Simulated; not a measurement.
# SiNi: stress in a strained cell

SiNi is deformed so: equal xx and yy strain of -3 %. What stress and forces result, by LAPW, PAW and all-electron datasets made for the crystal?

Method: DFT LDA, scalar-relativistic.

## (1) The starting structure

The structure is orthorhombic, space group Pmmn (No. 59). Conventional cell: a = 3.027 Å, b = 3.274 Å, c = 4.698 Å, α = 90.00°, β = 90.00°, γ = 90.00°. Around Si (site symmetry mm2) lie 6 Ni at 2.34 to 2.40 Å and 4 Si at 2.68 Å. Around Ni (site symmetry mm2) lie 6 Si at 2.34 to 2.40 Å and 4 Ni at 2.67 Å.

Structure file:

```
Si Ni
1.0
     3.02662    0.00000    0.00000
     0.00000    3.27350    0.00000
     0.00000    0.00000    4.69776
Si Ni
2 2
Direct
  0.50000 0.50000 0.84230
  0.00000 0.00000 0.15770
  0.50000 0.50000 0.34422
  0.00000 0.00000 0.65578
```

Atoms are numbered in the order of the input: Si1, Si2, Ni3, Ni4.

## (2) After the deformation

Space group Pmmn before, Pmmn after.

## (3) Full-potential LAPW

input.yaml

```yaml
crystal:
  lattice:
    - [2.9358214, 0.0, 0.0]
    - [0.0, 3.175295, 0.0]
    - [0.0, 0.0, 4.69776]
  atoms:
    - { symbol: Si, position: [0.5, 0.5, 0.8423] }
    - { symbol: Si, position: [0.0, 0.0, 0.1577] }
    - { symbol: Ni, position: [0.5, 0.5, 0.34422], spin: 1.5 }
    - { symbol: Ni, position: [0.0, 0.0, 0.65578], spin: 1.5 }
magnetization:
  spin_polarized: true
kpoints:
  mp_grid: { grid: [11, 10, 7] }
  band_path:
    path:
      - [0.0, 0.0, 0.0]
      - [0.5, 0.0, 0.0]
      - [0.5, 0.5, 0.0]
      - [0.0, 0.5, 0.0]
      - [0.0, 0.0, 0.0]
      - [0.0, 0.0, 0.5]
      - [0.5, 0.0, 0.5]
      - [0.5, 0.5, 0.5]
      - [0.0, 0.5, 0.5]
    npoints: 5
scf:
  occupations: { method: fermi_dirac, width: 0.05 }
hamiltonian:
  xc: lda
  pseudopotentials: { kind: all_electron, lapw: { basis_error: 0.001 } }
output:
  forces: true
  stress: true
  eigenvalues: true
```

Started as:

```sh
$ dft run input.yaml --threads 1 --pin off --max-ram 6144MiB --backend cpu --events-out ev --progress --plain --runs-dir out
```

Standard output, cut to the lines that bear on the results:

```text
LAPW: plane waves up to 8.820 Å⁻¹, error target 1.0e-3 eV per atom; small_component_spin mean_spin; Si in spheres of 1.064 Å, 12 of its electrons in bands, Dirac shells []; Ni in spheres of 1.269 Å, 18 of its electrons in bands, Dirac shells []
[...]
Pseudopotentials: kind: all_electron
Pseudopotential: Si, LAPW, valence charge 12, Koelling and Harmon's equation, gaussian nucleus
Pseudopotential: Ni, LAPW, valence charge 18, Koelling and Harmon's equation, gaussian nucleus
Functional definition: SPW92
[...]
Crystal: 4 atoms, lattice volume = 43.793 Å³
Basis set: ecut = 296.3825080066009 eV, 493 PW (Γ), exchange–correlation at level 2
Bands: 38, of which v1, the nominal top of the filled ones, is band 30 counted from 1 (29 counted from 0)
Symmetry: 8 space group operations
Space group: Pmmn (ITA 59), of the structure as read, at distance tolerance 3.5e-5 Å
Magnetic group: BNS 59.405 (UNI 503), of the structure as read, at distance tolerance 3.5e-5 Å
k-points: 144 of 770
[...]
Starting moments: Σ|m| = 3 μB on 2 of 4 sites
[...]
SCF iter   1: F=—  HF=-98366.591209 eV  |F-HF|=—  |Δ(HF+E_count)|=         —  Δρ=6.22e-2 (↑4.06e-2 ↓6.22e-2)  dr2=1.19e0  dr2_m=9.38e-1  M=0.169 μB ∫|m|=0.326 μB  β_m=0.30  ethr=1.99e-3  ⟨swp⟩=2.0  Hψ=76108  notcnv=0
[...]
spin=Collinear: Kerker preconditioning applied to the charge; magnetization (m = ρ↑ − ρ↓) channel mixes plain (no charge-response kernel on spin).
[...]
the basis was enlarged: its passes take 793.8 KiB over the memory plan, 2 of 2 planned eigensolver slots
[...]
SCF iter  12: F=-98365.808938 eV  HF=-98365.808938 eV  |F-HF|=2.91e-11  |Δ(HF+E_count)|=  1.02e-10  Δρ=1.92e-7 (↑1.92e-7 ↓1.86e-7)  dr2=6.83e-11  dr2_m=6.46e-14  M=-0.000 μB ∫|m|=0.000 μB  ethr=2.68e-12 (applied; sched 2.39e-12)  ⟨swp⟩=2.0  Hψ=29452  notcnv=0
[...]
WARN: the starting moments were not kept: the SCF closed with an absolute magnetisation of 2.5e-7 μB, where they sum to 3 μB in size (2 sites). That is at most 0.1 of that sum. Measured as dr2_m measures the in/out step, that magnetisation stands 2.8e-15 eV from none, at or under the [...]
NSCF: frozen V_eff on 41 k-points
SCF converged after 12 iterations
Magnetization: -0.0000 μB (30.0000 up, 30.0000 down)
Absolute magnetization: 0.0000 μB (∫|ρ↑−ρ↓|)
Spin contamination: 0.0000 ħ² per cell (⟨S²⟩ above its minimum at these occupations)
Per-site moments (μB) at R_I (Å): [(-2.149593214539891e-8, 1.0636955474763325), (-2.149593214539891e-8, 1.0636955474763325), (3.903126710724791e-9, 1.269362229426468), (3.903126710724791e-9, 1.269362229426468)]
Free energy (F): -98365.808938 eV
[...]
E sigma→0 (E₀):  -98365.804328 eV
Entropy (-TS):   -0.009220 eV (-2.305 meV/atom)
Fermi energy:    17.833511 eV
[...]
--- Forces (eV/Å), atoms counted from 1 ---
  atom   1  Si    -0.00000000    -0.00000000    -0.08356222
  atom   2  Si     0.00000000     0.00000000     0.08356222
  atom   3  Ni    -0.00000000    -0.00000000    -0.12396074
  atom   4  Ni     0.00000000     0.00000000     0.12396074
[...]
--- Stress (GPa, compression-positive) ---
        2.116010       0.000000       0.000000
        0.000000       3.287367       0.000000
        0.000000       0.000000      -3.289953
  P = ⅓ Tr σ = 0.7045 GPa (7.045 kbar)
--- Band table (eV; the first three rows and the last of 288) ---
[...]
```

It took 2.4 min on 1 thread of Intel Xeon 6975P-C (Granite Rapids), shared host; peak memory 1.3 GiB.

Result: pressure 0.70 GPa; no gap; largest force 0.124 eV/Å; the start moments died away.

## (4) PAW with frozen cores

input.yaml

```yaml
crystal:
  lattice:
    - [2.9358214, 0.0, 0.0]
    - [0.0, 3.175295, 0.0]
    - [0.0, 0.0, 4.69776]
  atoms:
    - { symbol: Si, position: [0.5, 0.5, 0.8423] }
    - { symbol: Si, position: [0.0, 0.0, 0.1577] }
    - { symbol: Ni, position: [0.5, 0.5, 0.34422], spin: 1.5 }
    - { symbol: Ni, position: [0.0, 0.0, 0.65578], spin: 1.5 }
magnetization:
  spin_polarized: true
kpoints:
  mp_grid: { grid: [11, 10, 7] }
scf:
  occupations: { method: fermi_dirac, width: 0.05 }
hamiltonian:
  xc: lda
  pseudopotentials: { kind: paw }
output:
  forces: true
  stress: true
  eigenvalues: true
  efg: { contact_densities: true }
```

Started as:

```sh
$ dft run input.yaml --threads 1 --pin off --max-ram 6144MiB --backend cpu --events-out ev --progress --plain --runs-dir out
```

Standard output:

```text
Engine: dft
Pseudopotentials: kind: paw
Pseudopotential: Si, paw, valence charge 4, recommended cutoff 420 eV (normal)
Pseudopotential: Ni, paw, valence charge 18, recommended cutoff 420 eV (normal)
[... 1 set-up line as earlier in the session ...]
  exchange = slater_x
  correlation = pw_c
Crystal: 4 atoms, lattice volume = 43.793 Å³
Basis set: ecut = 420 eV, 869 PW (Γ)
Bands: 29, of which v1, the nominal top of the filled ones, is band 22 counted from 1 (21 counted from 0)
[... 2 set-up lines as earlier in the session ...]
Magnetic group: BNS 59.405 (UNI 503), of the structure as read, at distance tolerance 3.5e-5 Å
k-points: 144 of 770
Non-local potential: Si, projectors of the file, l = 0: 2, l = 1: 2, l = 2: 2
Non-local potential: Ni, projectors of the file, l = 0: 3, l = 1: 2, l = 2: 3, l = 3: 1
PAW form: soft (Blöchl's): semilocal exchange-correlation on the pseudo side does not see the compensation charge
PAW frozen core: Si, regenerated for the run's functional, and the local potential with it (the file was generated under x = pbe(κ = 0.804, μ = 0.2195149727645171), c = pbe(β = 0.06672455060314922))
PAW frozen core: Ni, regenerated for the run's functional, and the local potential with it (the file was generated under x = pbe(κ = 0.804, μ = 0.2195149727645171), c = pbe(β = 0.06672455060314922))
PAW one-centre angular grid: Si, 110 points (default); XC on 64 Gauss nodes
PAW one-centre angular grid: Ni, 590 points (default); XC on 64 Gauss nodes
Initial density: superposition of atomic densities (chi_scale 0.1, normalization cell)
Starting moments: Σ|m| = 3 μB on 2 of 4 sites
Initial wavefunctions: pseudopotential atomic-orbital guess
Functional: x = slater, c = lda
SCF iter   1: F=—  HF=-12764.286068 eV  |F-HF|=—  |Δ(HF+E_count)|=         —  Δρ=1.87e-1 (↑1.87e-1 ↓1.01e-1)  dr2=2.60e0  dr2_m=8.00e0  M=0.085 μB ∫|m|=0.265 μB  β_m=0.30  ethr=3.10e-3  ⟨swp⟩=5.9  Hψ=33459  notcnv=0
Mixer restart at iter 1: flushing history
preconditioner: auto → Kerker (q_TF=auto, 2.730 Å⁻¹)  [metal: Δε(μ)=0.008 eV  Ē_g=8.605 eV  σ=0.050 eV  W_gap=0.04  n_scr=16 (ndim 8)  ℏωp=29.7 eV  f_vac=0.000  D(μ)=0.88/eV (n_scr^D=2)]
spin=Collinear: Kerker preconditioning applied to the charge; magnetization (m = ρ↑ − ρ↓) channel mixes plain (no charge-response kernel on spin).
SCF iter   2: F=—  HF=-12763.085191 eV  |F-HF|=—  |Δ(HF+E_count)|=    1.20e0  Δρ=1.21e-1 (↑8.37e-2 ↓1.21e-1)  dr2=8.69e-1  dr2_m=4.10e0  M=0.079 μB ∫|m|=0.208 μB  β_m=0.50  ethr=3.10e-3  ⟨swp⟩=2.0  Hψ=15266  notcnv=0  defer=407
SCF iter   3: F=—  HF=-12765.426023 eV  |F-HF|=—  |Δ(HF+E_count)|=    2.34e0  Δρ=5.35e-2 (↑5.35e-2 ↓5.08e-2)  dr2=2.50e-1  dr2_m=1.05e0  M=0.042 μB ∫|m|=0.118 μB  β_m=0.72  ethr=1.97e-3  ⟨swp⟩=3.2  Hψ=16863  notcnv=0  defer=412
SCF iter   4: F=—  HF=-12766.419701 eV  |F-HF|=—  |Δ(HF+E_count)|=   9.94e-1  Δρ=2.85e-2 (↑2.43e-2 ↓2.85e-2)  dr2=1.11e0  dr2_m=1.94e-3  M=0.000 μB ∫|m|=0.015 μB  β_m=0.72  ethr=5.69e-4  ⟨swp⟩=2.5  Hψ=15693  notcnv=0  defer=442
SCF iter   5: F=—  HF=-12766.241963 eV  |F-HF|=—  |Δ(HF+E_count)|=   1.78e-1  Δρ=7.36e-3 (↑6.16e-3 ↓7.36e-3)  dr2=3.69e-2  dr2_m=1.81e-4  M=-0.001 μB ∫|m|=0.001 μB  β_m=0.86  ethr=5.69e-4  ⟨swp⟩=3.3  Hψ=15915  notcnv=0  defer=442
SCF iter   6: F=—  HF=-12766.253969 eV  |F-HF|=—  |Δ(HF+E_count)|=   1.20e-2  Δρ=1.08e-3 (↑5.48e-4 ↓1.08e-3)  dr2=1.57e-3  dr2_m=1.28e-4  M=0.001 μB ∫|m|=0.002 μB  β_m=0.88  ethr=8.38e-5  ⟨swp⟩=2.0  Hψ=15008  notcnv=0  defer=450
SCF iter   7: F=—  HF=-12766.253717 eV  |F-HF|=—  |Δ(HF+E_count)|=   2.52e-4  Δρ=3.47e-4 (↑3.47e-4 ↓2.14e-4)  dr2=1.10e-4  dr2_m=2.51e-6  M=0.000 μB ∫|m|=0.000 μB  β_m=0.94  ethr=3.58e-6  ⟨swp⟩=2.0  Hψ=10789  notcnv=0  defer=450
SCF iter   8: F=—  HF=-12766.253764 eV  |F-HF|=—  |Δ(HF+E_count)|=   4.65e-5  Δρ=1.18e-4 (↑1.18e-4 ↓9.16e-5)  dr2=1.42e-5  dr2_m=9.60e-8  M=0.000 μB ∫|m|=0.000 μB  β_m=0.94  ethr=2.49e-7  ⟨swp⟩=2.0  Hψ=11541  notcnv=0  defer=450
SCF iter   9: F=—  HF=-12766.253764 eV  |F-HF|=—  |Δ(HF+E_count)|=   2.79e-7  Δρ=2.04e-5 (↑1.58e-5 ↓2.04e-5)  dr2=6.23e-7  dr2_m=2.73e-9  M=0.000 μB ∫|m|=0.000 μB  β_m=0.95  ethr=3.23e-8  ⟨swp⟩=2.1  Hψ=11938  notcnv=0  defer=450
SCF iter  10: F=—  HF=-12766.253764 eV  |F-HF|=—  |Δ(HF+E_count)|=   1.71e-8  Δρ=1.50e-5 (↑1.45e-5 ↓1.50e-5)  dr2=3.16e-7  dr2_m=2.73e-11  M=0.000 μB ∫|m|=0.000 μB  β_m=0.98  ethr=1.42e-9  ⟨swp⟩=1.9  Hψ=10378  notcnv=0  defer=450
SCF iter  11: F=—  HF=-12766.253764 eV  |F-HF|=—  |Δ(HF+E_count)|=   2.36e-8  Δρ=4.67e-6 (↑4.67e-6 ↓4.49e-6)  dr2=2.67e-8  dr2_m=3.55e-12  M=-0.000 μB ∫|m|=0.000 μB  β_m=0.79  ethr=7.17e-10  ⟨swp⟩=1.2  Hψ=8922  notcnv=0  defer=450
SCF iter  12: F=-12766.253764 eV  HF=-12766.253764 eV  |F-HF|=8.24e-9  |Δ(HF+E_count)|=   3.15e-9  Δρ=2.55e-6 (↑2.42e-6 ↓2.55e-6)  dr2=8.65e-9  dr2_m=1.98e-12  M=-0.000 μB ∫|m|=0.000 μB  ethr=6.06e-11  ⟨swp⟩=7.2  Hψ=34087  notcnv=0
SCF 1 converged in 12 iterations: F = -12766.253764 eV  dr2 = 8.65e-9
WARN: the starting moments were not kept: the SCF closed with an absolute magnetisation of 1.1e-6 μB, where they sum to 3 μB in size (2 sites). That is at most 0.1 of that sum. Measured as dr2_m measures the in/out step, that magnetisation stands 7.6e-13 eV from none, at or under the dr2_threshold of 1.0e-7 eV: it is no larger than a step whose dr2_m would equal this threshold. The system may hold no moment; this SCF shows only that its start led to no more than that. To try another start: raise the starting moments (crystal.atoms[].spin, magnetization.per_species, magnetization.initial_magnetization, or on a non-collinear deck that types none of these the spinor_matrix: blocks that start its atoms; where the total moment is fixed, keep their sum and leave initial_magnetization as it is; typed ones take the place of any that the run laid by itself, positive ones on a crystal's lanthanoids without a Hubbard term where scf.initial_density.shell_occupations: [] is typed) or, if the notice of its spin-set hold's release reads "site moments contracting" or "site moments show no strong build", lengthen the hold (scf.mixing.spin_hold: { on: { confirm: 4 } }). Each may lead to a state that holds a moment. A second SCF, from the converged charge density, with the starting moments and any scf.initial_density.shell_occupations laid on it anew, would have followed, and was not run: the deck does not ask for one (magnetization.retry_lost_moments is false, the default). To let it run, set magnetization.retry_lost_moments: true and run the deck again, where that key's refused combinations let it; where memory then withholds it, that run's warning says so.
SCF converged after 12 iterations
Magnetization: -0.0000 μB (22.0000 up, 22.0000 down)
Absolute magnetization: 0.0000 μB (∫|ρ↑−ρ↓|, with the PAW one-centre terms)
Spin contamination: 0.0000 ħ² per cell (⟨S²⟩ above its minimum at these occupations)
Per-site moments (μB) at R_I (Å): [(7.560171049091074e-8, 0.9623863473130794), (7.560171052634609e-8, 0.9623863473130794), (-2.687462818106766e-7, 0.9623863473130794), (-2.6874628184800823e-7, 0.9623863473130794)]
Free energy (F): -12766.253764 eV
Harris-Foulkes:  -12766.253764 eV  (|F-HF|=8.24e-9)
Internal energy: -12766.244566 eV  (E = F + TS)
E sigma→0 (E₀):  -12766.249165 eV
Entropy (-TS):   -0.009198 eV (-2.300 meV/atom)
Fermi energy:    16.634080 eV
--- Per-component energies (eV) ---
  E_band       = -574.012374
  E_kinetic    = 664.329704
  E_local      = -8826.112086  (includes V_loc(G=0)·N_el)
  E_nonlocal   = 1329.895447
  E_hartree    = 3820.855652
  E_xc         = -286.319679
  E_vxc        = -323.160613  (∫ρ·V_xc dr)
  E_paw        = -4100.391794  (= ΣΔE_a)
  E_vpaw       = -1060.688482  (= ΣTr[D̂ρ^β])
  E_aug_tail   = 0.000853  (compensation charges beyond the density's cutoff)
  E_ewald      = -5369.539566
  E_core_change = 1.036902  (= ΣΔE_core)
  E_smearing   = -0.009198  (= −TS)
  E_closure    = -0.000000  (closes the sum)
  Σ components = -12766.253764   (vs F -12766.253764, Δ=0.00e0)
--- Forces (eV/Å), atoms counted from 1 ---
  atom   1  Si    -0.00000000    -0.00000000    -0.08058201
  atom   2  Si     0.00000000     0.00000000     0.08058201
  atom   3  Ni    -0.00000000     0.00000000    -0.12444064
  atom   4  Ni     0.00000000    -0.00000000     0.12444064
  max |Σ_I F_I| component: 1.39e-17 eV/Å
--- Stress (GPa, compression-positive) ---
        2.152806       0.000000       0.000000
        0.000000       3.312557       0.000000
        0.000000       0.000000      -3.193057
  P = ⅓ Tr σ = 0.7574 GPa (7.574 kbar)
--- PAW observables at the nuclei: V_zz in 10²¹ V/m², potentials from the cell's mean, atoms counted from 1 ---
  atom   1  Si V_zz =    -2.687790   η = 0.6451   by run symmetry: allowed
            electrostatic potential = -1368.055211 V   contact ρ = 12691.941256 e/Å³   contact ρ_s (e/Å³): all electrons +0.000000, valence +0.000000
  atom   2  Si V_zz =    -2.687790   η = 0.6451   by run symmetry: allowed
            electrostatic potential = -1368.055211 V   contact ρ = 12691.941256 e/Å³   contact ρ_s (e/Å³): all electrons +0.000000, valence +0.000000
  atom   3  Ni V_zz =    -0.689525   η = 0.6856   by run symmetry: allowed
            electrostatic potential = -3574.563874 V   contact ρ = 129697.227938 e/Å³   contact ρ_s (e/Å³): all electrons -0.000001, valence -0.000002
  atom   4  Ni V_zz =    -0.689525   η = 0.6856   by run symmetry: allowed
            electrostatic potential = -3574.563874 V   contact ρ = 129697.227938 e/Å³   contact ρ_s (e/Å³): all electrons -0.000001, valence -0.000002
--- Band table (eV; the first three rows and the last of 288) ---
  k-point 0 ↑: bands = ["-86.6569", "-86.6446", "-47.6022", "-47.5664", "-47.5038", "-47.4587", "-47.4249", "-47.3882", "2.2427", "8.0458", "9.6285", "12.1113", "12.8422", "13.4314", "13.5666", "13.6415", "13.7440", "13.8628", "14.1658", "14.4772", "14.5974", "15.7026", "17.6867", "19.9493", "22.0437", "22.2320", "23.8064", "24.7864", "24.8999"]
  k-point 1 ↑: bands = ["-86.6569", "-86.6446", "-47.6021", "-47.5665", "-47.5038", "-47.4588", "-47.4249", "-47.3882", "2.3521", "7.3705", "10.0794", "12.1519", "12.8267", "13.4433", "13.5739", "13.6926", "13.7439", "13.7902", "14.0904", "14.4690", "14.9195", "16.0129", "17.9150", "19.8871", "21.5336", "21.9996", "23.2309", "23.9691", "25.6429"]
  k-point 2 ↑: bands = ["-86.6569", "-86.6446", "-47.6020", "-47.5668", "-47.5037", "-47.4588", "-47.4249", "-47.3883", "2.6474", "6.3250", "10.5795", "12.2484", "12.7867", "13.4809", "13.5552", "13.5760", "13.5909", "13.8669", "13.9248", "14.4499", "16.1169", "16.7616", "18.5170", "19.7478", "20.2930", "21.9066", "22.1283", "22.4984", "26.0546"]
  k-point 143 ↓: bands = ["-86.6494", "-86.6494", "-47.5826", "-47.5826", "-47.4962", "-47.4962", "-47.4146", "-47.4146", "8.8444", "8.8444", "9.8000", "9.8000", "11.6670", "11.6670", "12.7488", "12.7488", "13.4952", "13.4952", "14.5406", "14.5406", "15.0317", "15.0317", "16.3480", "16.3480", "17.9781", "17.9781", "24.0470", "24.0470", "25.3281"]
```

Wall time 17 s (1 thread of Intel Xeon 6975P-C (Granite Rapids), shared host); peak memory 0.63 GiB.

Result: pressure 0.76 GPa; no gap; largest force 0.124 eV/Å; the start moments died away; Vzz Si1 -2.69 (η = 0.65), Ni3 -0.69 (η = 0.69) (10²¹ V/m²).

(Part 1 of 2 ends here.)
